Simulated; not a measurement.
# Molecular dynamics of K₈Li₃As₄F₂₄, charge -1

The input (input.yaml):

```yaml
crystal:
  lattice:
    - [8.42825, 0.0, 0.0]
    - [0.0, 8.42825, 0.0]
    - [0.0, 0.0, 8.42825]
  atoms:
    - { symbol: K, position: [0.75, 0.75, 0.75] }
    - { symbol: K, position: [0.25, 0.25, 0.25] }
    - { symbol: Li, position: [0.5, 0.5, 0.5] }
    - { symbol: As, position: [0.0, 0.0, 0.0] }
    - { symbol: F, position: [0.24834, 0.5, 0.5] }
    - { symbol: F, position: [0.5, 0.5, 0.24834] }
    - { symbol: F, position: [0.75166, 0.5, 0.5] }
    - { symbol: F, position: [0.5, 0.24834, 0.5] }
    - { symbol: F, position: [0.5, 0.75166, 0.5] }
    - { symbol: F, position: [0.5, 0.5, 0.75166] }
    - { symbol: K, position: [0.25, 0.25, 0.75] }
    - { symbol: K, position: [0.75, 0.75, 0.25] }
    - { symbol: As, position: [0.5, 0.5, 0.0] }
    - { symbol: F, position: [0.74834, 0.0, 0.5] }
    - { symbol: F, position: [0.0, 0.0, 0.24834] }
    - { symbol: F, position: [0.25166, 0.0, 0.5] }
    - { symbol: F, position: [0.0, 0.74834, 0.5] }
    - { symbol: F, position: [0.0, 0.25166, 0.5] }
    - { symbol: F, position: [0.0, 0.0, 0.75166] }
    - { symbol: K, position: [0.25, 0.75, 0.25] }
    - { symbol: K, position: [0.75, 0.25, 0.75] }
    - { symbol: Li, position: [0.0, 0.5, 0.0] }
    - { symbol: As, position: [0.5, 0.0, 0.5] }
    - { symbol: F, position: [0.74834, 0.5, 0.0] }
    - { symbol: F, position: [0.0, 0.5, 0.74834] }
    - { symbol: F, position: [0.25166, 0.5, 0.0] }
    - { symbol: F, position: [0.0, 0.24834, 0.0] }
    - { symbol: F, position: [0.0, 0.75166, 0.0] }
    - { symbol: F, position: [0.0, 0.5, 0.25166] }
    - { symbol: K, position: [0.75, 0.25, 0.25] }
    - { symbol: K, position: [0.25, 0.75, 0.75] }
    - { symbol: Li, position: [0.5, 0.0, 0.0] }
    - { symbol: As, position: [0.0, 0.5, 0.5] }
    - { symbol: F, position: [0.24834, 0.0, 0.0] }
    - { symbol: F, position: [0.5, 0.0, 0.74834] }
    - { symbol: F, position: [0.75166, 0.0, 0.0] }
    - { symbol: F, position: [0.5, 0.74834, 0.0] }
    - { symbol: F, position: [0.5, 0.25166, 0.0] }
    - { symbol: F, position: [0.5, 0.0, 0.25166] }
total_charge: -1
basis:
  ecutwfc: 420.0
kpoints:
  mp_grid: { grid: [2, 2, 2] }
hamiltonian:
  xc: lda
scf:
  occupations: { method: fermi_dirac, width: 0.05 }
  lower_state_search: "off"
md:
  timestep: 1
  n_steps: 170
  ensemble: nvt_langevin
  temperature: 1200.0
  initial_velocities: maxwell_boltzmann
  seed: 207234
  friction: 0.05
```

Command:

```bash
$ dft run input.yaml --threads 4 --pin off --max-ram 10240MiB --backend cpu --events-out ev --progress --plain --runs-dir out
```

It starts from an unrelaxed structure (largest force component 1.53 eV/Å).

Output, in part (step lines):

```
md step     0: t =     0.00 fs  T =  1169.2 K  F+E_penalty+E_count = -50745.97029142 eV  E_kin = 5.894256 eV  (10 SCF iters)
md step     1: t =     1.00 fs  T =  1229.0 K  F+E_penalty+E_count = -50745.96023274 eV  E_kin = 6.195425 eV  (9 SCF iters)
md step     2: t =     2.00 fs  T =  1215.9 K  F+E_penalty+E_count = -50745.94456270 eV  E_kin = 6.129591 eV  (9 SCF iters)
md step     3: t =     3.00 fs  T =  1270.5 K  F+E_penalty+E_count = -50745.92532668 eV  E_kin = 6.404626 eV  (9 SCF iters)
md step     4: t =     4.00 fs  T =  1193.7 K  F+E_penalty+E_count = -50745.90751824 eV  E_kin = 6.017566 eV  (9 SCF iters)
md step     5: t =     5.00 fs  T =  1250.4 K  F+E_penalty+E_count = -50745.89999429 eV  E_kin = 6.303235 eV  (8 SCF iters)
md step     6: t =     6.00 fs  T =  1348.2 K  F+E_penalty+E_count = -50745.88336737 eV  E_kin = 6.796682 eV  (7 SCF iters)
md step     7: t =     7.00 fs  T =  1269.5 K  F+E_penalty+E_count = -50745.85501098 eV  E_kin = 6.399865 eV  (7 SCF iters)
[... lines left out ...]
```

The steps, from the saved trajectory:

| time (fs) | T (K) | potential energy less start (eV) |
| --- | --- | --- |
| 0 | 1169 | 0.000 |
| 5 | 1250 | 0.070 |
| 10 | 1302 | 0.271 |
| 15 | 1609 | 0.712 |
| 20 | 1456 | 0.949 |
| 25 | 1427 | 0.971 |
| 30 | 1317 | 1.256 |
| 35 | 1317 | 1.775 |
| 40 | 1210 | 2.325 |
| 45 | 1118 | 2.645 |
| 50 | 924 | 2.752 |
| 55 | 934 | 2.639 |
| 60 | 1036 | 2.526 |
| 65 | 951 | 2.543 |
| 70 | 1180 | 2.565 |
| 75 | 1242 | 2.512 |
| 80 | 1326 | 2.648 |
| 85 | 1152 | 3.069 |
| 90 | 972 | 3.465 |
| 95 | 1019 | 3.640 |
| 100 | 1256 | 3.406 |
| 105 | 1387 | 3.001 |
| 110 | 1348 | 2.764 |
| 115 | 1186 | 2.909 |
| 120 | 1135 | 3.154 |
| 125 | 1278 | 3.445 |
| 130 | 1299 | 3.684 |
| 135 | 1309 | 3.743 |
| 140 | 1216 | 3.965 |
| 145 | 1435 | 4.055 |
| 150 | 1065 | 4.036 |
| 155 | 1490 | 3.652 |
| 160 | 1542 | 3.337 |
| 165 | 1477 | 3.328 |
| 170 | 1611 | 3.276 |

All steps were run. A run of 0.17 ps of so small a system gives no equilibrium averages. Limits of this set-up: no spin, though dangling bonds at a vacancy may carry it, a small cell, in which the defect meets its images, a typed lattice constant that wasn't relaxed here, charged cell in a uniform background, uncorrected.

Mean squared displacements from the first frame to the last, about the centre of mass: K 0.32 Å², Li 0.63 Å², As 0.02 Å², F 0.18 Å².

Last frame:

```xyz
39
Lattice="8.4283 0.0000 0.0000 0.0000 8.4283 0.0000 0.0000 0.0000 8.4283" Properties=species:S:1:pos:R:3
K 6.660 6.450 6.539
K 2.046 1.947 2.314
Li 4.111 4.742 4.464
As -0.104 0.115 -0.110
F 1.939 4.378 4.311
F 4.095 4.449 1.853
F 6.115 4.288 4.617
F 4.329 1.770 4.056
F 3.989 6.296 3.626
F 4.041 4.233 6.230
K 2.368 1.774 6.305
K 6.342 6.786 2.052
As 4.170 4.222 -0.024
F 6.263 -0.089 3.903
F 0.448 -0.173 1.880
F 2.078 -0.142 4.238
F -0.009 6.022 4.699
F 0.467 2.379 4.238
F 0.167 -0.010 6.463
K 1.624 6.109 1.133
K 6.555 2.332 6.038
Li 0.278 3.681 -0.345
As 4.027 -0.077 4.187
F 6.226 4.393 -0.046
F 0.140 3.875 6.091
F 2.120 3.809 0.019
F -0.032 2.058 -0.261
F -0.042 6.643 -0.198
F 0.227 4.151 2.007
K 6.630 2.753 2.139
K 1.974 6.396 6.085
Li 4.024 -0.790 -0.660
As 0.062 4.198 4.266
F 1.810 -0.297 -0.022
F 4.332 0.324 6.566
F 6.290 -0.254 -0.085
F 3.892 6.103 0.069
F 4.406 2.403 0.649
F 3.564 0.180 2.281
```

Time of the run: 22 min on 4 threads of Intel(R) Xeon(R) Platinum 8488C (Sapphire Rapids) (shared host), peak memory 3 GiB.
